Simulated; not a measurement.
# Ba: stress in a strained cell

Aim: deform Ba (equal xx and yy strain of +2 %) and compute stress, forces and field gradients with LAPW, PAW and all-electron datasets made for the crystal.

Computed with an electronic-structure code (DFT PBEsol, scalar-relativistic, unless a step's input says otherwise).

**1. The structure to begin with**

Symmetry: Im-3m, No. 229, cubic system. Conventional cell: a = 5.000 Å, b = 5.000 Å, c = 5.000 Å, α = 90.00°, β = 90.00°, γ = 90.00°. Ba (site symmetry m-3m) is surrounded by 8 Ba at 4.33 Å.

As a file:

```
CELL_PARAMETERS angstrom
-2.50000 2.50000 2.50000
2.50000 -2.50000 2.50000
2.50000 2.50000 -2.50000
ATOMIC_POSITIONS crystal
Ba 0.00000 0.00000 0.00000
```

**2. The deformed structure**

Space group Im-3m before, I4/mmm after.

**3. All-electron LAPW**

input.yaml

```yaml
crystal:
  lattice:
    - [-2.55, 2.55, 2.5]
    - [2.55, -2.55, 2.5]
    - [2.55, 2.55, -2.5]
  atoms:
    - { symbol: Ba, position: [0.0, 0.0, 0.0] }
kpoints:
  mp_grid: { grid: [10, 10, 10] }
  band_path:
    path:
      - [0.0, 0.0, 0.0]
      - [0.0, 0.0, 0.5]
      - [-0.5, 0.5, 0.5]
      - [0.0, 0.0, 0.0]
      - [0.4902921953, 0.4902921953, -0.4902921953]
      - [-0.4902921953, 0.5097078047, 0.4902921953]
      - [-0.5, 0.5, 0.5]
      - [0.0, 0.0, 0.5]
      - [0.25, 0.25, 0.25]
    npoints: 5
scf:
  occupations: { method: fermi_dirac, width: 0.05 }
hamiltonian:
  xc: pbesol
  pseudopotentials: { kind: all_electron, lapw: { basis_error: 0.0005 } }
output:
  forces: true
  stress: true
  eigenvalues: true
```

The run is started by

```console
$ dft run input.yaml --threads 1 --pin off --max-ram 3072MiB --backend cpu --events-out ev --progress --plain --runs-dir out
```

Log (excerpt; [...] marks lines left out):

```text
LAPW: plane waves up to 4.547 Å⁻¹, error target 5.0e-4 eV per atom; small_component_spin mean_spin; Ba in spheres of 2.194 Å, 20 of its electrons in bands, Dirac shells []
[...]
Pseudopotentials: kind: all_electron
Pseudopotential: Ba, LAPW, valence charge 20, Koelling and Harmon's equation, gaussian nucleus
Functional definition: PBEsol
[...]
Crystal: 1 atoms, lattice volume = 65.025 Å³
Basis set: ecut = 78.77231750597858 eV, 87 PW (Γ), exchange–correlation at level 2
Bands: 14, of which v1, the nominal top of the filled ones, is band 10 counted from 1 (9 counted from 0)
Symmetry: 16 space group operations
Space group: I4/mmm (ITA 139), of the structure as read, at distance tolerance 4.0e-5 Å
k-points: 102 of 1000
[...]
SCF iter   1: F=—  HF=-221285.359850 eV  |F-HF|=—  |Δ(HF+E_count)|=         —  Δρ=1.89e-3  dr2=3.45e-3  ethr=1.71e-5  ⟨swp⟩=6.6  Hψ=11401  notcnv=0
[...]
SCF iter   7: F=-221285.363527 eV  HF=-221285.363527 eV  |F-HF|=3.13e-8  |Δ(HF+E_count)|=   3.91e-7  Δρ=5.50e-6  dr2=3.62e-8  ethr=1.81e-10  ⟨swp⟩=2.0  Hψ=7620  notcnv=0
[...]
NSCF: frozen V_eff on 41 k-points
SCF converged after 7 iterations
Free energy (F): -221285.363527 eV
[...]
E sigma→0 (E₀):  -221285.357914 eV
Entropy (-TS):   -0.011227 eV (-11.227 meV/atom)
Fermi energy:    7.264645 eV
[...]
--- Forces (eV/Å), atoms counted from 1 ---
  atom   1  Ba    -0.00000000     0.00000000    -0.00000000
[...]
--- Stress (GPa, compression-positive) ---
       -0.907688       0.000000      -0.000000
        0.000000      -0.907688      -0.000000
       -0.000000      -0.000000      -0.820615
  P = ⅓ Tr σ = -0.8787 GPa (-8.787 kbar)
--- Band table (eV; the first three rows and the last of 102) ---
  k-point 0: bands = ["-77.4235", "-77.4233", "-77.4233", "-77.4187", "-77.4186", "-21.6314", "-6.5746", "-6.5746", "-6.5738", "4.5312", "8.9842", "9.1009", "9.1009", "10.3650"]
[...]
```

Wall time 5.6 s (1 thread of Intel Xeon Platinum 8488C (Sapphire Rapids), shared host); peak memory 0.29 GiB.

Read from it: pressure -0.88 GPa; no gap.

**4. PAW with frozen cores**

input.yaml

```yaml
crystal:
  lattice:
    - [-2.55, 2.55, 2.5]
    - [2.55, -2.55, 2.5]
    - [2.55, 2.55, -2.5]
  atoms:
    - { symbol: Ba, position: [0.0, 0.0, 0.0] }
kpoints:
  mp_grid: { grid: [10, 10, 10] }
scf:
  occupations: { method: fermi_dirac, width: 0.05 }
hamiltonian:
  xc: pbesol
  pseudopotentials: { kind: paw }
output:
  forces: true
  stress: true
  eigenvalues: true
  efg: { contact_densities: true }
  write_density: true
  write_potential: true
  elf: true
  volumetric_format: npy
```

The run is started by

```console
$ dft run input.yaml --threads 1 --pin off --max-ram 3072MiB --backend cpu --events-out ev --progress --plain --runs-dir out
```

Log (excerpt; [...] marks lines left out):

```text
Ba: output.efg is read without spin–orbit coupling, which moves field gradients at and beside such atoms by some per cent and up to a factor of two; PAW files take it under magnetization.noncollinear and magnetization.spin_orbit
[...]
Pseudopotentials: kind: paw
Pseudopotential: Ba, paw, valence charge 10, recommended cutoff 420 eV (normal)
[... 1 set-up line as earlier in the session ...]
[...]
Crystal: 1 atoms, lattice volume = 65.025 Å³
Basis set: ecut = 420 eV, 1273 PW (Γ), exchange–correlation on 60×60×60 points (8 copies of the dense FFT grid, shifted against one another)
Bands: 9, of which v1, the nominal top of the filled ones, is band 5 counted from 1 (4 counted from 0)
[... 2 set-up lines as earlier in the session ...]
k-points: 102 of 1000
[...]
SCF converged after 6 iterations
Free energy (F): -5862.593541 eV
[...]
E sigma→0 (E₀):  -5862.587928 eV
Entropy (-TS):   -0.011226 eV (-11.226 meV/atom)
Fermi energy:    5.480661 eV
[...]
--- Forces (eV/Å), atoms counted from 1 ---
  atom   1  Ba     0.00000000     0.00000000    -0.00000000
[...]
--- Stress (GPa, compression-positive) ---
       -0.908179       0.000000       0.000000
        0.000000      -0.908179       0.000000
        0.000000      -0.000000      -0.821144
  P = ⅓ Tr σ = -0.8792 GPa (-8.792 kbar)
--- PAW observables at the nuclei: V_zz in 10²¹ V/m², potentials from the cell's mean, atoms counted from 1 ---
  atom   1  Ba V_zz =    -0.006562   η = 0.0000   by run symmetry: allowed
            electrostatic potential = -9618.327679 V   contact ρ = 2062687.656735 e/Å³
--- Band table (eV; the first three rows and the last of 102) ---
  k-point 0: bands = ["-23.4166", "-8.3590", "-8.3590", "-8.3582", "2.7472", "7.2002", "7.3170", "7.3170", "8.5810"]
[...]
```

Wall time 4.5 s (1 thread of Intel Xeon Platinum 8488C (Sapphire Rapids), shared host); peak memory 0.47 GiB.

This run gives: pressure -0.88 GPa; no gap.

The fields are shown in the conventional cell of this run's space group, carried over from its grid by interpolation.

Density in a lattice plane of the grid's cell (edges 5.10 and 5.00 Å, at 0.000 of the third edge), which holds Ba.

Ten even steps from ' ' (0.04 e/Å³) to '@' (1.35 e/Å³):
```
--++%%@@##==..                      ..==##@@%%++
%%@@@@%%++::..                      ..::++%%@@@@
@@@@%%++--..                          ..--++%%@@
++++==::..                              ..::==++
::::....                                  ....::
                                                
                                                
                                                
                                                
                                                
                                                
                                                
                                                
                                                
::::....                                  ....::
++++==::..                              ..::==++
@@@@%%++--..                          ..--++%%@@
%%@@@@%%++::..                      ..::++%%@@@@
--++%%@@##==..                      ..==##@@%%++
..::##@@%%==..                      ..==%%@@##::
```
Columns run along the first of these edges and rows up along the second, over one cell in 24 and 20 even steps from the bottom left corner. Atoms in the plane (fractional): Ba at (0.00, 0.00).

ELF in the same plane.

Ten even steps from '0' (0.02) to '9' (0.87):
```
015998621134543112689951
568997421134543112479986
999985211235553211258999
999753111245554211135799
665421012345554321012456
222111123455555432111122
111111234555555543211111
222223445555555554432222
334445555555555555554443
555555555555555555555555
334445555555555555554443
222223445555555554432222
111111234555555543211111
222111123455555432111122
665421012345554321012456
999753111245554211135799
999985211235553211258999
568997421134543112479986
015998621134543112689951
003899631124542113699830
```
Columns run along the first of these edges and rows up along the second, over one cell in 24 and 20 even steps from the bottom left corner. Atoms in the plane (fractional): Ba at (0.00, 0.00).

Both are smooth fields of the valence electrons: close to the nuclei they are not physical.

Maxima of ELF outside the ion cores: 0.52 between the atoms, 2.8 Å from Ba.

**5. All-electron PAW on datasets made for the crystal**

input.yaml: that of step 4 with these lines changed.

```diff
@@ -13,3 +13,3 @@
   xc: pbesol
-  pseudopotentials: { kind: paw }
+  pseudopotentials: { kind: all_electron, datasets: crystal }
 output:
@@ -19,5 +19 @@
   efg: { contact_densities: true }
-  write_density: true
-  write_potential: true
-  elf: true
-  volumetric_format: npy
```

The run is started by

```console
$ dft run input.yaml --threads 1 --pin off --max-ram 3072MiB --backend cpu --events-out ev --progress --plain --runs-dir out
```

Log (excerpt; [...] marks lines left out):

```text
[...]
Ba: output.efg is read without spin–orbit coupling, which moves field gradients at and beside such atoms by some per cent and up to a factor of two; PAW files take it under magnetization.noncollinear and magnetization.spin_orbit
[...]
[... 1 set-up line as earlier in the session ...]
Pseudopotential: Ba, paw, valence charge 10, recommended cutoff 220 eV (normal), Koelling and Harmon's equation, gaussian nucleus
[... 1 set-up line as earlier in the session ...]
[...]
Crystal: 1 atoms, lattice volume = 65.025 Å³
Basis set: ecut = 220 eV, 475 PW (Γ), exchange–correlation on 48×48×48 points (8 copies of the dense FFT grid, shifted against one another)
Bands: 9, of which v1, the nominal top of the filled ones, is band 5 counted from 1 (4 counted from 0)
[... 2 set-up lines as earlier in the session ...]
k-points: 102 of 1000
[...]
In the spheres:  the bands' charges fall short by 5.8e-7 e at most (sound up to 1e-3)
Fermi energy:    7.264581 eV
[...]
  The terms above E_closure are by the made datasets' own strengths, without shells solved beside the bands.
--- Forces (eV/Å), atoms counted from 1 ---
  atom   1  Ba    -0.00000000    -0.00000000     0.00000000
[...]
--- Stress (GPa, compression-positive) ---
       -0.907929       0.000000       0.000000
        0.000000      -0.907929       0.000000
        0.000000      -0.000000      -0.820854
  P = ⅓ Tr σ = -0.8789 GPa (-8.789 kbar)
--- PAW observables at the nuclei: V_zz in 10²¹ V/m², potentials from the cell's mean, atoms counted from 1 ---
  atom   1  Ba V_zz =    -0.008108   η = 0.0000   by run symmetry: allowed
            electrostatic potential = -9616.036972 V   contact ρ = 2062305.479703 e/Å³
--- Band table (eV; the first three rows and the last of 102) ---
  k-point 0: bands = ["-21.6319", "-6.5750", "-6.5750", "-6.5743", "4.5312", "8.9840", "9.1008", "9.1008"]
[...]
```

It took 5.6 s on 1 thread of Intel Xeon Platinum 8488C (Sapphire Rapids), shared host; peak memory 0.43 GiB.

This run gives: pressure -0.88 GPa; no gap.

**6. Stress and forces compared**

Stress (GPa, compression positive):

| method | xx | yy | zz | yz | xz | xy |
| --- | --- | --- | --- | --- | --- | --- |
| LAPW | -0.91 | -0.91 | -0.82 | 0.00 | 0.00 | 0.00 |
| PAW | -0.91 | -0.91 | -0.82 | 0.00 | 0.00 | 0.00 |
| crystal datasets | -0.91 | -0.91 | -0.82 | 0.00 | 0.00 | 0.00 |

```
          method  pressure (GPa)  Vzz Ba (10²¹ V/m²)  SCF cycles, all passes
            LAPW           -0.88                   –                       7
             PAW           -0.88               -0.01                       6
crystal datasets           -0.88               -0.01                       7
```

**7. What came out**

```
                                 quantity                                              value
                                 pressure  LAPW -0.88, PAW -0.88, crystal datasets -0.88 GPa
largest shear or deviatoric stress (LAPW)                                           0.06 GPa
```

What this shows: The largest part of the stress beyond the pressure is 0.06 GPa in size, in the zz component. No run of the undeformed cell stands beside it, so the pressure holds what the given cell had before the change. PAW: stress within 0.01 GPa of LAPW. Crystal datasets: stress within 0.01 GPa of LAPW. Spin-orbit coupling is left out, though the cell holds Ba; in elements this heavy it can shift bands and gaps by tenths of an eV.
